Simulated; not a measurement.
# C on InAs (110)

This session takes InAs and sets out to compare the adsorption sites of C.

The COD entry's cell or inner coordinates are ideal or old and differ from later refinements, so a difference from it is no clean test against experiment.

Computed with an electronic-structure code (DFT PBEsol, scalar-relativistic, plane waves, PAW, unless a step's input says otherwise).

5 further runs of the same task are left out: 5 set aside as unsound or not needed.

## (1) The system as given

The structure is monoclinic, space group Pm (No. 6). Conventional cell: a = 6.087 Å, b = 4.304 Å, c = 23.457 Å, α = 90.00°, β = 90.00°, γ = 90.00°. In (site symmetry m) has 3 As at 2.64 Å in its first shell of neighbours. As (site symmetry m) has 3 In at 2.64 Å in its first shell of neighbours. In (site symmetry m) is surrounded by 4 As at 2.64 to 2.66 Å. As (site symmetry m) has 4 In at 2.64 to 2.71 Å in its first shell of neighbours. In (site symmetry m) has 4 As at 2.63 to 2.71 Å in its first shell of neighbours. Around As (site symmetry m) lie 4 In at 2.59 to 2.66 Å. In (site symmetry m) has 3 As at 2.59 to 2.61 Å in its first shell of neighbours. Around As (site symmetry m) lie 3 In at 2.61 to 2.64 Å.

Coordinates:

```
In As
1.0
     4.30449    0.00000    0.00000
     0.00000    6.08747    0.00000
     0.00000    0.00000   23.45673
In As
4 4
Direct
  0.50000 0.50000 0.36237
  0.00000 0.00000 0.45412
  0.50000 0.50694 0.55096
  0.00000 0.93854 0.61842
  0.00000 0.25000 0.36237
  0.50000 0.75000 0.45412
  0.00000 0.25896 0.54561
  0.50000 0.72539 0.64829
```

Miller indices refer to the conventional cell of the relaxed bulk, F-43m (No. 216): a = 6.087 Å, b = 6.087 Å, c = 6.087 Å, α = 90.00°, β = 90.00°, γ = 90.00°.

This (110) slab, 6.5 Å thick as cut, with 17 Å of vacuum; its outer planes are InAs (top) and InAs (bottom), was relaxed beforehand with its lower half held: -41352.8867 eV, gap on the mesh 0.51 eV (a mesh can miss band crossings, so it may be none), dipole along +c -0.022 e·Å per cell.

## (2) Start: C, top (As)

File input.yaml:

```yaml
crystal:
  lattice:
    - [4.3044884351, 0.0, 0.0]
    - [0.0, 6.087465924, 0.0]
    - [0.0, 0.0, 25.4567326526]
  atoms:
    - { symbol: In, position: [0.5, 0.5, 0.3338998809] }
    - { symbol: As, position: [0.0, 0.25, 0.3338998809] }
    - { symbol: In, position: [0.0, 0.0, 0.4184450677] }
    - { symbol: As, position: [0.5, 0.75, 0.4184450677] }
    - { symbol: In, position: [0.5, 0.5069416511, 0.5076704869] }
    - { symbol: As, position: [0.0, 0.2589646917, 0.5027477948] }
    - { symbol: In, position: [0.0, -0.061463873, 0.5698342525] }
    - { symbol: As, position: [0.5, 0.7253852663, 0.5973610936] }
    - { symbol: C, position: [0.5, 0.7253852663, 0.6743544779] }
basis:
  ecutwfc: 420
kpoints:
  mp_grid: { grid: [7, 5, 1] }
hamiltonian:
  xc: pbesol
scf:
  occupations: { method: gaussian, width: 0.1 }
output:
  forces: true
  eigenvalues: true
  write_density: true
  write_potential: true
  elf: true
  volumetric_format: npy
relax:
  adjacent_minimum: "off"
  f_tol: 0.03
  max_steps: 70
  constraints: [{ sites: [0, 1, 2, 3] }]
efield:
  axis: 3
  dipole_correction: true
  ramp_width: 0.04
```

Started as:

```sh
$ dft run input.yaml --threads 2 --pin off --max-ram 5120MiB --backend cpu --events-out ev --progress --plain --runs-dir out
```

The program printed:

```text
Warning: RAYON_NUM_THREADS=2 ignored (pool sized by the plan → 2); use --threads N
Engine: dft, aarch64-unknown-linux-gnu
Pseudopotentials: kind: paw
Pseudopotential: In, paw, valence charge 13, recommended cutoff 420 eV (normal), In.paw
Pseudopotential: As, paw, valence charge 15, recommended cutoff 420 eV (normal), As.paw
Pseudopotential: C, paw, valence charge 4, recommended cutoff 420 eV (normal), C.paw
Functional definition: PBEsol
  exchange = pbesol_x
  correlation = pbesol_c
Crystal: 9 atoms, lattice volume = 667.054 Å³
Basis set: ecut = 420 eV, 13063 PW (Γ), exchange–correlation on 60×90×360 points (8 copies of the dense FFT grid, shifted against one another)
Bands: 70, of which v1, the nominal top of the filled ones, is band 58 counted from 1 (57 counted from 0)
Symmetry: 2 space group operations
Space group: Pm (ITA 6), of the structure as read, at distance tolerance 8.7e-5 Å
k-points: 12 of 35 (time reversal used)
Non-local potential: In, projectors of the file, l = 0: 2, l = 1: 2, l = 2: 2, l = 3: 2
Non-local potential: As, projectors of the file, l = 0: 2, l = 1: 2, l = 2: 3, l = 3: 1
Non-local potential: C, projectors of the file, l = 0: 2, l = 1: 2, l = 2: 1
PAW form: soft (Blöchl's): semilocal exchange-correlation on the pseudo side does not see the compensation charge
PAW frozen core: In, regenerated for the run's functional, and the local potential with it (the file was generated under x = pbe(κ = 0.804, μ = 0.2195149727645171), c = pbe(β = 0.06672455060314922))
PAW frozen core: As, regenerated for the run's functional, and the local potential with it (the file was generated under x = pbe(κ = 0.804, μ = 0.2195149727645171), c = pbe(β = 0.06672455060314922))
PAW frozen core: C, regenerated for the run's functional, and the local potential with it (the file was generated under x = pbe(κ = 0.804, μ = 0.2195149727645171), c = pbe(β = 0.06672455060314922))
PAW one-centre angular grid: In, 590 points (default); XC on 64 Gauss nodes
PAW one-centre angular grid: As, 590 points (default); XC on 64 Gauss nodes
PAW one-centre angular grid: C, 110 points (default); XC on 64 Gauss nodes
Initial density: superposition of atomic densities (neutral atoms: chi_scale 0, normalization atom), corrected by the library's trained network
Initial wavefunctions: pseudopotential atomic-orbital guess
Functional: x = pbesol(κ = 0.804, μ = 0.12345679012345678), c = pbesol(β = 0.046)
SCF iter   1: F=—  HF=-41593.601539 eV  |F-HF|=—  |Δ(HF+E_count)|=         —  Δρ=1.29e-2  dr2=1.00e1  ethr=1.77e-3  p=-0.340 e·Å  D=-9.23e-2 V/Å  ΔV_dip=2.35 eV  dr2_dipole=4.66e0  V_vac-E_F(+/−)=6.46/4.11 eV  ⟨swp⟩=7.2  Hψ=3594  notcnv=0  defer=1
efield: sawtooth ramp at fractional position 0.9841 (placed from the atoms, in the widest stretch of the axis that holds none; the zero of the levels goes with the place), width 0.0400; the density the first Hamiltonian is built on has a dipole p = -0.340 e·Å; the dipole correction subtracts the counter field D = -9.23e-2 V/Å, which shifts the + side's vacuum level by +2.35 eV against the − side's; the planar-averaged density in the ramp window peaks in size at 4.1e-6 e/Å³
preconditioner: auto → LDOS  [metal: Δε(μ)=0.024 eV  Ē_g=12.771 eV  σ=0.100 eV  W_gap=0.13  n_scr=96 (ndim 8)  ℏωp=12.5 eV  f_vac=0.601  D(μ)=7.51/eV (n_scr^D=24)  β→1.0]
SCF iter   2: F=—  HF=-41593.269305 eV  |F-HF|=—  |Δ(HF+E_count)|=   3.32e-1  Δρ=4.96e-3  dr2=4.42e-1  ethr=1.77e-3  p=-0.248 e·Å  D=-6.72e-2 V/Å  ΔV_dip=1.71 eV  dr2_dipole=1.28e-1  V_vac-E_F(+/−)=6.04/4.33 eV  ⟨swp⟩=2.8  Hψ=1078  notcnv=0  defer=59
SCF iter   3: F=—  HF=-41593.264868 eV  |F-HF|=—  |Δ(HF+E_count)|=   4.44e-3  Δρ=3.00e-3  dr2=1.91e-1  ethr=3.81e-4  p=-0.233 e·Å  D=-6.31e-2 V/Å  ΔV_dip=1.61 eV  dr2_dipole=4.94e-2  V_vac-E_F(+/−)=5.95/4.34 eV  ⟨swp⟩=2.3  Hψ=1326  notcnv=0  defer=59
SCF iter   4: F=—  HF=-41593.247889 eV  |F-HF|=—  |Δ(HF+E_count)|=   1.70e-2  Δρ=7.48e-4  dr2=9.42e-3  ethr=1.65e-4  p=-0.219 e·Å  D=-5.95e-2 V/Å  ΔV_dip=1.51 eV  dr2_dipole=8.39e-4  V_vac-E_F(+/−)=5.89/4.37 eV  ⟨swp⟩=2.0  Hψ=1306  notcnv=0  defer=59
SCF iter   5: F=—  HF=-41593.246477 eV  |F-HF|=—  |Δ(HF+E_count)|=   1.41e-3  Δρ=2.63e-4  dr2=1.31e-3  ethr=8.12e-6  p=-0.215 e·Å  D=-5.84e-2 V/Å  ΔV_dip=1.49 eV  dr2_dipole=1.23e-4  V_vac-E_F(+/−)=5.86/4.38 eV  ⟨swp⟩=2.0  Hψ=1297  notcnv=0  defer=59
SCF iter   6: F=—  HF=-41593.246324 eV  |F-HF|=—  |Δ(HF+E_count)|=   1.53e-4  Δρ=8.55e-5  dr2=1.07e-4  ethr=1.13e-6  p=-0.213 e·Å  D=-5.78e-2 V/Å  ΔV_dip=1.47 eV  dr2_dipole=1.32e-5  V_vac-E_F(+/−)=5.85/4.38 eV  ⟨swp⟩=2.0  Hψ=1239  notcnv=0  defer=59
SCF iter   7: F=-41593.246338 eV  HF=-41593.246341 eV  |F-HF|=2.60e-6  |Δ(HF+E_count)|=   1.65e-5  Δρ=2.71e-5  dr2=1.20e-5  ethr=1.94e-8  p=-0.212 e·Å  D=-5.76e-2 V/Å  ΔV_dip=1.47 eV  dr2_dipole=1.14e-6  V_vac-E_F(+/−)=5.85/4.38 eV  ⟨swp⟩=20.3  Hψ=8581  notcnv=0
SCF 1 converged in 7 iterations: F = -41593.246338 eV  dr2 = 1.20e-5
relax step   1: F+E_penalty+E_count = -41593.24633830 eV  Δ(F+E_penalty+E_count) = +0.000e0 eV  max|allowed force component| = 2.785e0 eV/Å  Δτ_max = 0.0000 Å  (7 SCF iters, dr2 threshold 2.25e-5 eV, accepted)
[... from here on, the SCF cycles and remarks between the steps are left out, and one step in 2 is shown ...]
relax step   2: F+E_penalty+E_count = -41593.54994667 eV  Δ(F+E_penalty+E_count) = -3.036e-1 eV  max|allowed force component| = 1.762e0 eV/Å  Δτ_max = 0.1926 Å  (6 SCF iters, dr2 threshold 1.00e-4 eV, accepted)
relax step   4: F+E_penalty+E_count = -41593.77878236 eV  Δ(F+E_penalty+E_count) = -1.614e-1 eV  max|allowed force component| = 3.125e-1 eV/Å  Δτ_max = 0.1993 Å  (6 SCF iters, dr2 threshold 1.00e-4 eV, accepted)
relax step   6: F+E_penalty+E_count = -41593.87132676 eV  Δ(F+E_penalty+E_count) = -4.763e-2 eV  max|allowed force component| = 2.561e-1 eV/Å  Δτ_max = 0.1879 Å  (6 SCF iters, dr2 threshold 1.11e-5 eV, accepted)
relax step   8: F+E_penalty+E_count = -41593.92975624 eV  Δ(F+E_penalty+E_count) = -3.168e-2 eV  max|allowed force component| = 4.465e-1 eV/Å  Δτ_max = 0.1952 Å  (6 SCF iters, dr2 threshold 7.41e-6 eV, accepted)
relax step  10: F+E_penalty+E_count = -41594.01399216 eV  Δ(F+E_penalty+E_count) = -4.982e-2 eV  max|allowed force component| = 3.660e-1 eV/Å  Δτ_max = 0.1957 Å  (6 SCF iters, dr2 threshold 1.00e-4 eV, accepted)
relax step  12: F+E_penalty+E_count = -41594.13605072 eV  Δ(F+E_penalty+E_count) = -6.891e-2 eV  max|allowed force component| = 5.396e-1 eV/Å  Δτ_max = 0.1964 Å  (5 SCF iters, dr2 threshold 9.89e-5 eV, accepted)
relax step  14: F+E_penalty+E_count = -41594.33767629 eV  Δ(F+E_penalty+E_count) = -1.143e-1 eV  max|allowed force component| = 7.012e-1 eV/Å  Δτ_max = 0.1962 Å  (5 SCF iters, dr2 threshold 1.00e-4 eV, accepted)
relax step  16: F+E_penalty+E_count = -41594.67362408 eV  Δ(F+E_penalty+E_count) = -1.909e-1 eV  max|allowed force component| = 1.285e0 eV/Å  Δτ_max = 0.1956 Å  (5 SCF iters, dr2 threshold 1.00e-4 eV, accepted)
relax step  18: F+E_penalty+E_count = -41595.17497726 eV  Δ(F+E_penalty+E_count) = -2.319e-1 eV  max|allowed force component| = 1.776e0 eV/Å  Δτ_max = 0.1951 Å  (6 SCF iters, dr2 threshold 1.00e-4 eV, accepted)
relax step  20: F+E_penalty+E_count = -41595.51276671 eV  Δ(F+E_penalty+E_count) = -1.232e-1 eV  max|allowed force component| = 5.708e-1 eV/Å  Δτ_max = 0.1948 Å  (6 SCF iters, dr2 threshold 6.98e-5 eV, accepted)
relax step  22: F+E_penalty+E_count = -41595.70251693 eV  Δ(F+E_penalty+E_count) = -8.165e-2 eV  max|allowed force component| = 3.151e-1 eV/Å  Δτ_max = 0.1949 Å  (6 SCF iters, dr2 threshold 2.75e-5 eV, accepted)
relax step  24: F+E_penalty+E_count = -41595.80184656 eV  Δ(F+E_penalty+E_count) = -5.267e-2 eV  max|allowed force component| = 8.260e-1 eV/Å  Δτ_max = 0.1978 Å  (5 SCF iters, dr2 threshold 1.00e-4 eV, accepted)
relax step  26: F+E_penalty+E_count = -41595.87206859 eV  Δ(F+E_penalty+E_count) = -2.399e-2 eV  max|allowed force component| = 1.972e-1 eV/Å  Δτ_max = 0.2000 Å  (5 SCF iters, dr2 threshold 1.00e-4 eV, accepted)
relax step  28: F+E_penalty+E_count = -41595.88283667 eV  Δ(F+E_penalty+E_count) = -1.547e-3 eV  max|allowed force component| = 1.373e-1 eV/Å  Δτ_max = 0.1670 Å  (7 SCF iters, accepted)
relax step  30: F+E_penalty+E_count = -41595.88475382 eV  Δ(F+E_penalty+E_count) = -1.917e-3 eV  max|allowed force component| = 6.877e-3 eV/Å  Δτ_max = 0.0359 Å  (7 SCF iters, accepted)
relax step  31: F+E_penalty+E_count = -41595.88483982 eV  Δ(F+E_penalty+E_count) = -8.600e-5 eV  max|allowed force component| = 1.457e-2 eV/Å  Δτ_max = 0.0338 Å  (5 SCF iters, accepted)
WARN: The output density's exchange-correlation potential varies sharply where the density is thin. Do not read a vacuum level from v_tot or v_xc, or from such a field of the output density. On a cell that repeats whose density bears no net charge and no dipole along the vacuum's axis use v_es (v_loc + v_h of the components); under efield.dipole_correction with no amplitude use v_es + v_field, which holds any external_charges[].barrier, or the levels of the report's work_function block, which leave it out; under a non-zero efield.amplitude the vacuum is tilted and has no level; on a cell that repeats and bears such a dipole with no correction it is tilted too, and efield.dipole_correction with no amplitude gives each side of its ramp a level where efield: is served; in a cell that repeats whose density bears a net charge (total_charge, or a fill off its count) it is curved and has none; of a slab under crystal.periodic whose density bears no net charge use v_es, which has a level on each side, short of where the two are joined; of another it falls or rises all the way out and has none; of a slab beside external_charges read slab_vacuum_level instead, which it has where they leave it neutral. The grid or the basis barely resolves most such structure, and the values can differ between equally converged runs; as a rule a tighter scf.convergence.dr2_threshold does not remove it. Where the density itself ripples (under the LDA too) a higher basis.ecutwfc lessens it. The files hold the spikes' plane waves up to the density's cutoff. Files: v_tot_of_output_density and the like, and their columns of v_z.tsv (output.write_potential); v_xc_of_output_density and the like, and their columns of v_comp_z.tsv (output.write_potential_components). Measured: with its Gaussian average of σ = 0.25 Å subtracted twice, the exchange-correlation potential is over 0.1 eV at 982 of the grid points where the equally averaged density (valence and model cores) is under 1e-3 e/Å³, and 0.364 eV at the most among them, at an averaged density of 5.5e-4 e/Å³. The input density's (outcome.potential() and, of a run that writes arrays, v_tot and v_xc) is over 0.1 eV, so measured, at 1068 points of its own thin density, 0.363 eV at the most. See output.write_potential in the manual, Limitations
SCF converged after 5 iterations
Free energy (F): -41595.884840 eV
Harris-Foulkes:  -41595.884840 eV  (|F-HF|=1.30e-7)
Internal energy: -41595.881803 eV  (E = F + TS)
E sigma→0 (E₀):  -41595.883322 eV
Entropy (-TS):   -0.003037 eV (-0.337 meV/atom)
Fermi energy:    0.031901 eV
Dipole field:    D = 0.003544 V/Å  (p = 0.013066 e·Å, saw-weighted, corrected)
Work function:   Φ+ = 4.1639 eV   Φ− = 4.2541 eV
Levels:          The Fermi level and band energies are counted from a zero that moves with the ramp; work functions are not
--- Per-component energies (eV) ---
  E_band       = -2188.029338
  E_kinetic    = 1463.349657
  E_local      = -96468.463662  (includes V_loc(G=0)·N_el)
  E_nonlocal   = -1172.982360
  E_hartree    = 47522.452871
  E_xc         = -1210.745346
  E_vxc        = -767.905188  (∫ρ·V_xc dr)
  E_paw        = -23599.498330  (= ΣΔE_a)
  E_vpaw       = -287.327042  (= ΣTr[D̂ρ^β])
  E_aug_tail   = 0.000139  (compensation charges beyond the density's cutoff)
  E_efield     = 0.000023  (sawtooth field / dipole correction)
  E_vefield    = 0.378383  (∫n·V_field dr)
  E_ewald      = 31865.174780
  E_core_change = 4.830425  (= ΣΔE_core)
  E_smearing   = -0.003037  (= −TS)
  E_closure    = 0.000000  (closes the sum)
  Σ components = -41595.884840   (vs F -41595.884840, Δ=0.00e0)
--- Forces (eV/Å), atoms counted from 1 ---
  atom   1  In     0.00000000    -0.84561032     1.02185873
  atom   2  As    -0.00000000     0.10779544    -1.09037603
  atom   3  In     0.00000000     0.45135477     0.20678507
  atom   4  As    -0.00000000     0.28630043    -0.13737262
  atom   5  In    -0.00000000     0.00309269     0.00363746
  atom   6  As     0.00000000    -0.00072487    -0.00221476
  atom   7  In    -0.00000000    -0.00406015     0.00259239
  atom   8  As     0.00000000    -0.00099501    -0.01457327
  atom   9  C     -0.00000000     0.00272706     0.00970342
  max |Σ_I F_I| component: 1.20e-4 eV/Å
--- Band table (eV; the first three rows and the last of 12) ---
[... 4 lines left out ...]
--- Relaxed structure (31 steps of the walk, 30 accepted, 0 SCFs on fresh bases) ---
  F+E_penalty+E_count = -41595.88483982 eV   max|allowed force component| = 1.457e-2 eV/Å
  atoms:
    - { symbol: In, position: [0.49999999999999994, 0.49999999999999994, 0.3338998809] }
    - { symbol: As, position: [0.0, 0.24999999999999997, 0.3338998809] }
    - { symbol: In, position: [0.0, 0.0, 0.4184450677] }
    - { symbol: As, position: [0.49999999999999994, 0.7499999999999999, 0.4184450677] }
    - { symbol: In, position: [0.49999999999999994, 0.4666407750390403, 0.5002475705778406] }
    - { symbol: As, position: [4.615654967496794e-18, 0.2241466720491078, 0.5097775789568284] }
    - { symbol: In, position: [-1.384260772249612e-17, -0.1837349127192703, 0.548751536148355] }
    - { symbol: As, position: [0.49999999999999994, 0.7138087113547916, 0.6428215836916099] }
    - { symbol: C, position: [0.49999999999999994, 0.6869102478700675, 0.5734968268114466] }
```

Wall time 17 min (2 threads of Arm Neoverse V2, shared host); peak memory 1.2 GiB.

Step by step:

| step | energy from step 1 (eV/cell) | largest force component (eV/Å) |
| --- | --- | --- |
| 1 | 0.0000 | 2.7854 |
| 2 | -0.3036 | 1.7623 |
| 3 | -0.3711 | 2.6366 |
| 4 | -0.5324 | 0.3125 |
| 5 | -0.5774 | 0.4211 |
| 6 | -0.6250 | 0.2561 |
| 7 | -0.6517 | 0.1485 |
| 8 | -0.6834 | 0.4465 |
| 9 | -0.7178 | 0.5690 |
| 10 | -0.7677 | 0.3660 |
| 11 | -0.8208 | 0.4890 |
| 12 | -0.8897 | 0.5396 |
| 13 | -0.9770 | 0.6043 |
| 14 | -1.0913 | 0.7012 |
| 15 | -1.2364 | 1.1671 |
| 16 | -1.4273 | 1.2850 |
| 17 | -1.6968 | 0.7464 |
| 18 | -1.9286 | 1.7756 |
| 19 | -2.1433 | 0.6850 |
| 20 | -2.2664 | 0.5708 |
| 21 | -2.3745 | 0.3077 |
| 22 | -2.4562 | 0.3151 |
| 23 | -2.5028 | 0.3398 |
| 24 | -2.5555 | 0.8260 |
| 25 | -2.6017 | 0.6215 |
| 26 | -2.6257 | 0.1972 |
| 27 | -2.6350 | 0.0734 |
| 28 | -2.6365 | 0.1373 |
| 29 | -2.6349 | 0.3109 |
| 30 | -2.6384 | 0.0069 |
| 31 | -2.6385 | 0.0146 |

Step 1 is the start. Step 29 was tried and not accepted.

A dipole layer in the vacuum cancels the field that periodic copies would set up if the slab's two faces differ.

Atoms 1, 2, 3, 4 (counted from 1; the input counts from 0) are held at their places.

Read from this run: work function 4.16 eV (top face), 4.25 eV (bottom face); gap on the mesh 0.25 eV, too small against the smearing to count; dipole along +c 0.013 e·Å per cell.

Plane-averaged electrostatic potential energy of an electron across the slab, counted from the Fermi level:

z (Å), V (eV) and a bar:
```
     2.55       4.25 ##############################
     2.83       4.25 ##############################
     3.39       4.25 ##############################
     3.68       4.25 ##############################
     4.24       4.25 ##############################
     4.53       4.25 ##############################
     5.09       4.25 ##############################
     5.37       4.24 ##############################
     5.66       4.23 ##############################
     6.22       4.17 ##############################
     6.51       4.08 #############################
     7.07       3.47 ############################
     7.35       2.62 #########################
     7.92      -2.12 ###########
     8.20      -3.56 ######
     8.49      -3.88 #####
     9.05      -2.70 #########
     9.33      -0.46 ################
     9.90      -1.10 ##############
    10.18      -3.12 #######
    10.75      -3.96 #####
    11.03      -3.60 ######
    11.31      -2.02 ###########
    11.88       0.06 #################
    12.16      -2.18 ##########
    12.73      -5.10 #
    13.01      -5.27 #
    13.58      -5.56 
    13.86      -4.45 ###
    14.14      -4.09 ####
    14.71      -2.32 ##########
    14.99       0.44 ##################
    15.56       1.83 #######################
    15.84       1.16 #####################
    16.41       1.55 ######################
    16.69       1.38 #####################
    16.97       1.59 ######################
    17.54       3.56 ############################
    17.82       3.90 #############################
    18.39       4.11 ##############################
    18.67       4.14 ##############################
    19.23       4.16 ##############################
    19.52       4.16 ##############################
    19.80       4.16 ##############################
    20.37       4.16 ##############################
    20.65       4.16 ##############################
    21.21       4.16 ##############################
    21.50       4.16 ##############################
    22.06       4.16 ##############################
    22.35       4.16 ##############################
```

Density in a lattice plane of the grid's cell (edges 6.09 and 25.46 Å, at 0.500 of the third edge), which holds In and As and C.

Values in e/Å³, 12 rows by 6 columns:
```
 0.00  0.00  0.00  0.00  0.00  0.00
 0.00  0.00  0.00  0.00  0.00  0.00
 0.00  0.00  0.00  0.00  0.00  0.00
 0.03  0.00  0.00  0.10  2.33  0.56
 0.02  0.01  0.01  0.18  1.79  0.41
 0.02  0.05  1.32 10.74  0.22  0.03
 0.12  0.02  0.02  0.13  6.16  5.93
 0.01  0.03  0.49 12.03  0.49  0.03
 0.00  0.00  0.01  0.01  0.00  0.00
 0.00  0.00  0.00  0.00  0.00  0.00
 0.00  0.00  0.00  0.00  0.00  0.00
 0.00  0.00  0.00  0.00  0.00  0.00
```
Columns run along the first of these edges and rows up along the second, over one cell in 6 and 12 even steps from the bottom left corner. Atoms in the plane (fractional): In at (0.50, 0.33), As at (0.75, 0.42), In at (0.47, 0.50), As at (0.71, 0.64), C at (0.69, 0.57).

ELF in the same plane.

Ten even steps from ' ' (0.00) to '@' (0.86):
```
            
            
            
            
            
::    ==%%%%
++  ..##--##
..    **@@##
    ::--@@**
  ..::  ..  
::  ::--%%##
--    ==##**
    ::  ::--
    ----::  
      ..    
            
            
            
            
            
```
Columns run along the first of these edges and rows up along the second, over one cell in 6 and 20 even steps from the bottom left corner. Atoms in the plane (fractional): In at (0.50, 0.33), As at (0.75, 0.42), In at (0.47, 0.50), As at (0.71, 0.64), C at (0.69, 0.57).

Both are smooth fields of the valence electrons: close to the nuclei they are not physical.

Maxima of ELF outside the ion cores: 0.89 beside As, off the lines to its neighbours, 1.4 Å from As; 0.88 in the shell around C, 0.7 Å from C; 0.85 beside C, off the lines to its neighbours, 0.8 Å from C.

(Part 1 of 2 ends here.)
